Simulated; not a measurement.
**BAs+ (quartet): correlated methods under varied settings at distance B1–As2 = 4.256 Å**

Aim: run BAs+ (quartet) at one geometry under a spread of methods and options, and see what each costs and gives.

Method: the settings change from run to run; program: unnamed code, Gaussian basis.

19 further runs of the same task are left out: 14 that didn't finish, 5 set aside as unsound or not needed.

## 1. What is computed

The geometry derives from a PBE0/def2-TZVP stationary point (not a proven minimum). One bond is set to the value named and the two fragments are kept rigid. No spin-orbit coupling is included. The filled d shell of As may be among the frozen orbitals whatever the setting's name suggests; the logs give the count.

2 atoms, charge 1, spin multiplicity 4.

Atoms are counted from 1 here; the program's logs count them from 0.

No contacts short enough for the rule that draws bonds.

## 2. MRCISD+Q(5,8)/cc-pVDZ

File in.yaml:

```yaml
crystal:
  periodic: [false, false, false]
  atoms:
    - {symbol: B, position_ang: [0.000000, 0.000000, 0.000000]}
    - {symbol: As, position_ang: [0.000000, 0.000000, 4.256000]}
basis:
  gaussian: {orbitals: cc-pVDZ}
total_charge: 1
magnetization: {spin_polarized: false, initial_magnetization: 3}
correlation: {method: fic_mrcisd_q, electrons: outside_noble_gas, active_space: {window: {electrons: 5, orbitals: 8}}}
```

Command:

```console
dft run in.yaml --threads 1 --pin off --events-out ev --progress --plain --max-ram 2393MiB
```

Output:

```text
Functional definition: HF
  name "HF"
  cite "Fock, Z. Phys. 61, 126 (1930) doi:10.1007/BF01340294"
  parent pbe
  exchange = exact_x
  correlation = 0
462 factors; integrals over basis functions are off by at most 2.6e-4 eV
mean field evaluation 1: about -61454.0235 eV, gradient 8.0e0 eV
mean field evaluation 2: about -61454.0262 eV, gradient 8.0e0 eV
mean field evaluation 4: about -61454.1290 eV, gradient 5.4e0 eV
mean field evaluation 8: about -61454.3318 eV, gradient 5.8e-1 eV
mean field evaluation 16: about -61454.3365 eV, gradient 3.0e-5 eV
mean field -61454.33651380 eV, -2258.4052116368 hartree, gradient 2.0e-6 eV, S^2 3.750000; 0 other end points of the search recorded, 0 dependent functions left out
reference -61454.33651380 eV, -2258.4052116368 hartree; 20, 17 occupied and 21, 24 virtual orbitals, 462 factors
state -61455.91218083 eV, -2258.4631163321 hartree
contracted CI cycle   1: correlation 0.00000000 eV, 0.0000000000 hartree, residual 8.83e0 eV
contracted CI cycle   2: correlation -1.90100852 eV, -0.0698607746 hartree, residual 8.49e-1 eV
contracted CI cycle   3: correlation -1.91697704 eV, -0.0704476068 hartree, residual 1.44e-1 eV
contracted CI cycle   4: correlation -1.91758671 eV, -0.0704700117 hartree, residual 4.04e-2 eV
contracted CI cycle   5: correlation -1.91763259 eV, -0.0704716980 hartree, residual 1.44e-2 eV
contracted CI cycle   6: correlation -1.91763976 eV, -0.0704719615 hartree, residual 6.82e-3 eV
contracted CI cycle   7: correlation -1.91764126 eV, -0.0704720164 hartree, residual 2.71e-3 eV
contracted CI cycle   8: correlation -1.91764147 eV, -0.0704720241 hartree, residual 9.81e-4 eV
state -61455.91218083 eV, -2258.4631163321 hartree; corrected -61457.92523258 eV, -2258.5370946195 hartree
Total energy: -61457.92523258 eV, -2258.5370946195 hartree
```

Run time: 3.9 s. Hardware: 1 thread of Arm Neoverse V1, shared host.

From the report: 160 determinants; active occupations 1.83, 1.00, 1.00, 1.00, 0.06, 0.06, 0.05, 0.00.

## 3. CASSCF(3,5)/cc-pVDZ

in.yaml: that of step 2 with these lines changed.

```diff
@@ -9,2 +9,2 @@
 magnetization: {spin_polarized: false, initial_magnetization: 3}
-correlation: {method: fic_mrcisd_q, electrons: outside_noble_gas, active_space: {window: {electrons: 5, orbitals: 8}}}
+correlation: {active_space: {window: {electrons: 3, orbitals: 5}}}
```

The command is unchanged.

Output:

```text
Functional definition: HF
  name "HF"
  cite "Fock, Z. Phys. 61, 126 (1930) doi:10.1007/BF01340294"
  parent pbe
  exchange = exact_x
  correlation = 0
462 factors; integrals over basis functions are off by at most 2.6e-4 eV
mean field evaluation 1: about -61454.0235 eV, gradient 8.0e0 eV
mean field evaluation 2: about -61454.0262 eV, gradient 8.0e0 eV
mean field evaluation 4: about -61454.1290 eV, gradient 5.4e0 eV
mean field evaluation 8: about -61454.3318 eV, gradient 5.8e-1 eV
mean field evaluation 16: about -61454.3365 eV, gradient 3.0e-5 eV
mean field -61454.33651380 eV, -2258.4052116368 hartree, gradient 2.0e-6 eV, S^2 3.750000; 0 other end points of the search recorded, 0 dependent functions left out
reference -61454.33651380 eV, -2258.4052116368 hartree; 20, 17 occupied and 21, 24 virtual orbitals, 462 factors
state -61454.44452534 eV, -2258.4091809877 hartree
Total energy: -61454.44452534 eV, -2258.4091809877 hartree
```

Run time: 2.4 s. Hardware: 1 thread of Arm Neoverse V1, shared host.

From the report: 10 determinants; active occupations 1.00, 1.00, 1.00, 0.00, 0.00.

## 4. NEVPT2(5,4)/cc-pVDZ

in.yaml: that of step 3 with these lines changed.

```diff
@@ -9,2 +9,2 @@
 magnetization: {spin_polarized: false, initial_magnetization: 3}
-correlation: {active_space: {window: {electrons: 3, orbitals: 5}}}
+correlation: {method: sc_nevpt2, electrons: valence, active_space: {window: {electrons: 5, orbitals: 4}}}
```

Launched as before.

Output (excerpt; [...] marks lines left out):

```text
Functional definition: HF
  name "HF"
  cite "Fock, Z. Phys. 61, 126 (1930) doi:10.1007/BF01340294"
  parent pbe
[...]
462 factors; integrals over basis functions are off by at most 2.6e-4 eV
[...]
mean field -61454.33651380 eV, -2258.4052116368 hartree, gradient 2.0e-6 eV, S^2 3.750000; 0 other end points of the search recorded, 0 dependent functions left out
reference -61454.33651380 eV, -2258.4052116368 hartree; 20, 17 occupied and 21, 24 virtual orbitals, 462 factors
state -61454.33651380 eV, -2258.4052116368 hartree
state -61454.33651380 eV, -2258.4052116368 hartree; corrected -61457.17587152 eV, -2258.5095561083 hartree
WARN: 1 active orbitals are nearly empty or full. The corrections depend on them more than the energy does, and are more stable in an active space without them
Total energy: -61457.17587152 eV, -2258.5095561083 hartree
```

It took 0.69 s on 1 thread of Arm Neoverse V1, shared host.

From the report: 2 determinants; active occupations 2.00, 1.00, 1.00, 1.00. The report marks this result as in doubt.

## 5. HF/cc-pVDZ

in.yaml: that of step 4 with these lines changed.

```diff
@@ -9,2 +9,3 @@
 magnetization: {spin_polarized: false, initial_magnetization: 3}
-correlation: {method: sc_nevpt2, electrons: valence, active_space: {window: {electrons: 5, orbitals: 4}}}
+hamiltonian: {xc: hf}
+output: {forces: true, orbitals: {seedname: orbitals}}
```

Same command.

Output:

```text
Functional definition: HF
  name "HF"
  cite "Fock, Z. Phys. 61, 126 (1930) doi:10.1007/BF01340294"
  parent pbe
  exchange = exact_x
  correlation = 0
462 factors; integrals over basis functions are off by at most 2.6e-4 eV
mean field evaluation 1: about -61454.0235 eV, gradient 8.0e0 eV
mean field evaluation 2: about -61454.0262 eV, gradient 8.0e0 eV
mean field evaluation 4: about -61454.1290 eV, gradient 5.4e0 eV
mean field evaluation 8: about -61454.3318 eV, gradient 5.8e-1 eV
mean field evaluation 16: about -61454.3365 eV, gradient 3.3e-5 eV
mean field -61454.33651380 eV, -2258.4052116368 hartree, gradient 3.3e-5 eV, S^2 3.750000; 0 other end points of the search recorded, 0 dependent functions left out
the calculation of the forces begins
reference -61454.33651380 eV, -2258.4052116368 hartree; 20, 17 occupied and 21, 24 virtual orbitals, 462 factors
Total energy: -61454.33651380 eV, -2258.4052116368 hartree
Atom 0 at     0.000000     0.000000     0.000000 Å, force     0.000000     0.000000     0.175470 eV/Å
Atom 1 at     0.000000     0.000000     4.256000 Å, force    -0.000000    -0.000000    -0.175470 eV/Å
Dipole moment:    -0.000000    -0.000000    -3.381415 e Å
```

Wall time 0.57 s (1 thread of Arm Neoverse V1, shared host).

## 6. BCCD(T) on ROHF/6-31G

File in.yaml:

```yaml
crystal:
  periodic: [false, false, false]
  atoms:
    - {symbol: B, position_ang: [0.000000, 0.000000, 0.000000]}
    - {symbol: As, position_ang: [0.000000, 0.000000, 4.256000]}
basis:
  gaussian: {orbitals: 6-31G}
total_charge: 1
magnetization: {spin_polarized: false, initial_magnetization: 3}
correlation: {method: bccd_t, electrons: outside_noble_gas}
output: {forces: true}
```

Same command.

Output (excerpt; [...] marks lines left out):

```text
Functional definition: HF
  name "HF"
  cite "Fock, Z. Phys. 61, 126 (1930) doi:10.1007/BF01340294"
  parent pbe
[...]
376 factors; integrals over basis functions are off by at most 6.7e-4 eV
[...]
mean field -61445.94524332 eV, -2258.0968381346 hartree, gradient 1.1e-6 eV, S^2 3.750000; 3 other end points of the search recorded, 0 dependent functions left out
[...]
determinant -61445.94524332 eV, -2258.0968381346 hartree, with singles and doubles -61448.07445511 eV, -2258.1750852244 hartree
determinant -61444.31793823 eV, -2258.0370357753 hartree, with singles and doubles -61446.11686687 eV, -2258.1031451836 hartree
determinant -61444.15785344 eV, -2258.0311527679 hartree, with singles and doubles -61445.95535192 eV, -2258.0972096187 hartree
determinant -61444.12878793 eV, -2258.0300846300 hartree, with singles and doubles -61446.10448248 eV, -2258.1026900655 hartree
15 core orbitals not correlated: weight in the atoms' cores, before any rotation towards them, 1.000 or more for the frozen orbitals, at most 0.000 for the correlated occupied ones
reference -61445.94524332 eV, -2258.0968381346 hartree; 5, 2 occupied and 18, 21 virtual orbitals, 376 factors
second order -1.23152586 eV of doubles, -0.00717253 eV of singles
cycle   1  -2.12863458 eV  change   -1.5e-1 eV  update   1.4e-2
[...]
cycle  14  -2.13141511 eV  change    4.8e-7 eV  update   7.5e-7
perturbative correction -0.00869237 eV, -0.0003194386 hartree
[...]
Total energy: -61448.08535080 eV, -2258.1754856338 hartree
Atom 0 at     0.000000     0.000000     0.000000 Å, force     0.000000     0.000000     0.198510 eV/Å
Atom 1 at     0.000000     0.000000     4.256000 Å, force    -0.000000    -0.000000    -0.198510 eV/Å
Dipole moment:    -0.000000    -0.000000    -3.342550 e Å
```

Run time: 2.3 s. Hardware: 1 thread of Arm Neoverse V1, shared host.

From the report: correlation -2.1401 eV; largest double amplitude 0.16.

## 7. HF/cc-pVDZ

File in.yaml:

```yaml
crystal:
  periodic: [false, false, false]
  atoms:
    - {symbol: B, position_ang: [0.000000, 0.000000, 0.000000]}
    - {symbol: As, position_ang: [0.000000, 0.000000, 4.256000]}
basis:
  gaussian: {orbitals: cc-pVDZ}
total_charge: 1
magnetization: {spin_polarized: false, initial_magnetization: 3}
hamiltonian: {xc: hf}
scf: {lower_state_search: off}
output: {forces: true, orbitals: {seedname: orbitals}}
```

Launched as before.

Output (excerpt; [...] marks lines left out):

```text
Functional definition: HF
  name "HF"
  cite "Fock, Z. Phys. 61, 126 (1930) doi:10.1007/BF01340294"
  parent pbe
[...]
462 factors; integrals over basis functions are off by at most 2.6e-4 eV
[...]
mean field -61454.33651380 eV, -2258.4052116368 hartree, gradient 2.0e-6 eV, S^2 3.750000; 0 other end points of the search recorded, 0 dependent functions left out
[...]
reference -61454.33651380 eV, -2258.4052116368 hartree; 20, 17 occupied and 21, 24 virtual orbitals, 462 factors
Total energy: -61454.33651380 eV, -2258.4052116368 hartree
Atom 0 at     0.000000     0.000000     0.000000 Å, force     0.000000     0.000000     0.175470 eV/Å
Atom 1 at     0.000000     0.000000     4.256000 Å, force    -0.000000    -0.000000    -0.175470 eV/Å
Dipole moment:    -0.000000    -0.000000    -3.381416 e Å
Checks for a lower state left out: stability, starts, cluster_reference, orbital_swaps, neighbouring_geometries, increment
```

It took 0.51 s on 1 thread of Arm Neoverse V1, shared host.

## 8. BCCD on ROHF/cc-pVDZ

in.yaml: that of step 7 with these lines changed.

```diff
@@ -9,4 +9,3 @@
 magnetization: {spin_polarized: false, initial_magnetization: 3}
-hamiltonian: {xc: hf}
-scf: {lower_state_search: off}
-output: {forces: true, orbitals: {seedname: orbitals}}
+correlation: {method: bccd, electrons: outside_noble_gas, diis_vectors: 4}
+output: {forces: true}
```

Same command.

Output (excerpt; [...] marks lines left out):

```text
Functional definition: HF
  name "HF"
  cite "Fock, Z. Phys. 61, 126 (1930) doi:10.1007/BF01340294"
  parent pbe
[...]
462 factors; integrals over basis functions are off by at most 2.6e-4 eV
[...]
mean field -61454.33651380 eV, -2258.4052116368 hartree, gradient 2.0e-6 eV, S^2 3.750000; 2 other end points of the search recorded, 0 dependent functions left out
[...]
determinant -61454.33651380 eV, -2258.4052116368 hartree, with singles and doubles -61457.85088679 eV, -2258.5343624622 hartree
determinant -61452.74975296 eV, -2258.3468992514 hartree, with singles and doubles -61456.14311960 eV, -2258.4716031752 hartree
determinant -61452.54320246 eV, -2258.3393086605 hartree, with singles and doubles -61456.09105012 eV, -2258.4696896572 hartree
15 core orbitals not correlated: weight in the atoms' cores, before any rotation towards them, 1.000 or more for the frozen orbitals, at most 0.000 for the correlated occupied ones
reference -61454.33651380 eV, -2258.4052116368 hartree; 5, 2 occupied and 21, 24 virtual orbitals, 462 factors
second order -2.40567717 eV of doubles, -0.00132577 eV of singles
cycle   1  -3.51436013 eV  change    1.3e-5 eV  update   2.5e-3
[...]
cycle  13  -3.51067000 eV  change   -4.8e-8 eV  update   1.1e-6
[...]
Total energy: -61457.84718380 eV, -2258.5342263797 hartree
Atom 0 at     0.000000     0.000000     0.000000 Å, force    -0.000000    -0.000000     0.223182 eV/Å
Atom 1 at     0.000000     0.000000     4.256000 Å, force     0.000000     0.000000    -0.223182 eV/Å
Dipole moment:     0.000000     0.000000    -3.320091 e Å
```

It took 2.7 s on 1 thread of Arm Neoverse V1, shared host.

From the report: correlation -3.5107 eV; largest double amplitude 0.15.

## 9. CCSD(T) on ROHF/cc-pVDZ

in.yaml: that of step 8 with these lines changed.

```diff
@@ -9,3 +9,3 @@
 magnetization: {spin_polarized: false, initial_magnetization: 3}
-correlation: {method: bccd, electrons: outside_noble_gas, diis_vectors: 4}
-output: {forces: true}
+hamiltonian: {pseudopotentials: {relativity: scalar}}
+correlation: {method: ccsd_t, electrons: outside_noble_gas}
```

Launched as before.

Output (excerpt; [...] marks lines left out):

```text
Functional definition: HF
  name "HF"
  cite "Fock, Z. Phys. 61, 126 (1930) doi:10.1007/BF01340294"
  parent pbe
[...]
462 factors; integrals over basis functions are off by at most 2.7e-4 eV
[...]
mean field -61982.54557979 eV, -2277.8165367791 hartree, gradient 1.7e-6 eV, S^2 3.750000; 2 other end points of the search recorded, 0 dependent functions left out
[...]
determinant -61982.54557979 eV, -2277.8165367791 hartree, with singles and doubles -61986.04957184 eV, -2277.9453061117 hartree
determinant -61980.94614258 eV, -2277.7577585457 hartree, with singles and doubles -61984.32534223 eV, -2277.8819418422 hartree
determinant -61980.74491242 eV, -2277.7503634737 hartree, with singles and doubles -61984.27607278 eV, -2277.8801312234 hartree
15 core orbitals not correlated: weight in the atoms' cores, before any rotation towards them, 1.000 or more for the frozen orbitals, at most 0.000 for the correlated occupied ones
reference -61982.54557979 eV, -2277.8165367791 hartree; 5, 2 occupied and 21, 24 virtual orbitals, 462 factors
second order -2.40033467 eV of doubles, -0.00135157 eV of singles
cycle   1  -3.50293443 eV  change    1.1e-3 eV  update   1.6e-3
[...]
cycle  11  -3.50221366 eV  change    1.6e-6 eV  update   9.2e-7
perturbative correction -0.02707410 eV, -0.0009949549 hartree
Total energy: -61986.07486755 eV, -2277.9462357120 hartree
Relativity: scalar
```

It took 1.8 s on 1 thread of Arm Neoverse V1, shared host.

From the report: correlation -3.5293 eV; T1 0.017; largest double amplitude 0.15.

## 10. CISD/def2-TZVP

File in.yaml:

```yaml
crystal:
  periodic: [false, false, false]
  atoms:
    - {symbol: B, position_ang: [0.000000, 0.000000, 0.000000]}
    - {symbol: As, position_ang: [0.000000, 0.000000, 4.256000]}
basis:
  gaussian: {orbitals: def2-TZVP}
total_charge: 1
magnetization: {spin_polarized: false, initial_magnetization: 3}
correlation: {active_space: {ras: {orbitals: [2, 3, 59], electrons: 7, max_holes: 2, max_particles: 2}, fixed_orbitals: true}}
```

The command is unchanged.

Output:

```text
Functional definition: HF
  name "HF"
  cite "Fock, Z. Phys. 61, 126 (1930) doi:10.1007/BF01340294"
  parent pbe
  exchange = exact_x
  correlation = 0
508 factors; integrals over basis functions are off by at most 9.0e-4 eV
mean field evaluation 1: about -61454.8280 eV, gradient 1.0e1 eV
mean field evaluation 2: about -61454.8294 eV, gradient 1.0e1 eV
mean field evaluation 4: about -61454.9194 eV, gradient 5.8e0 eV
mean field evaluation 8: about -61455.1055 eV, gradient 9.4e-1 eV
mean field evaluation 16: about -61455.1566 eV, gradient 2.7e-6 eV
mean field -61455.15658858 eV, -2258.4353488290 hartree, gradient 2.7e-6 eV, S^2 3.750000; 0 other end points of the search recorded, 0 dependent functions left out
reference -61455.15658858 eV, -2258.4353488290 hartree; 20, 17 occupied and 59, 62 virtual orbitals, 508 factors
state -61458.92138297 eV, -2258.5737024710 hartree
Total energy: -61458.92138297 eV, -2258.5737024710 hartree
```

Wall time 9 s (1 thread of Arm Neoverse V1, shared host).

From the report: 50,334 determinants.

## 11. All runs side by side

Where basis and cores are those of an earlier FCI/cc-pVDZ run (-61457.8876 eV), and the state is the same kind, the miss against it is given. † marks a result that the program doubts.

| level | correlated | functions | energy (eV) | from FCI (meV) | time |
| --- | --- | --- | --- | --- | --- |
| MRCISD+Q(5,8)/cc-pVDZ | outside noble gas | 41 | -61457.9252 | -37.7 | 3.9 s |
| CASSCF(3,5)/cc-pVDZ |  | 41 | -61454.4445 | 3443.0 | 2.4 s |
| NEVPT2(5,4)/cc-pVDZ † | valence | 41 | -61457.1759 |  | 0.69 s |
| HF/cc-pVDZ |  | 41 | -61454.3365 | 3551.1 | 0.57 s |
| BCCD(T) on ROHF/6-31G | outside noble gas | 38 | -61448.0854 |  | 2.3 s |
| HF/cc-pVDZ |  | 41 | -61454.3365 | 3551.1 | 0.51 s |
| BCCD on ROHF/cc-pVDZ | outside noble gas | 41 | -61457.8472 | 40.4 | 2.7 s |
| CCSD(T) on ROHF/cc-pVDZ (relativity set) | outside noble gas | 41 | -61986.0749 |  | 1.8 s |
| CISD/def2-TZVP | outside noble gas | 79 | -61458.9214 |  | 9 s |

## 12. Results

| quantity | value |
| --- | --- |
| runs | 9 |
| quickest | HF/cc-pVDZ, 0.51 s |
| slowest | CISD/def2-TZVP, 9 s |

Total energies in different bases, with other cores or another treatment of relativity can't be set against each other. CISD/def2-TZVP took 18 times as long as HF/cc-pVDZ; the jobs differ in more than the method. Among the correlated runs with a miss given, it spans -38 to +40 meV. Hartree-Fock, CASSCF and CASCI lack dynamic correlation by design.
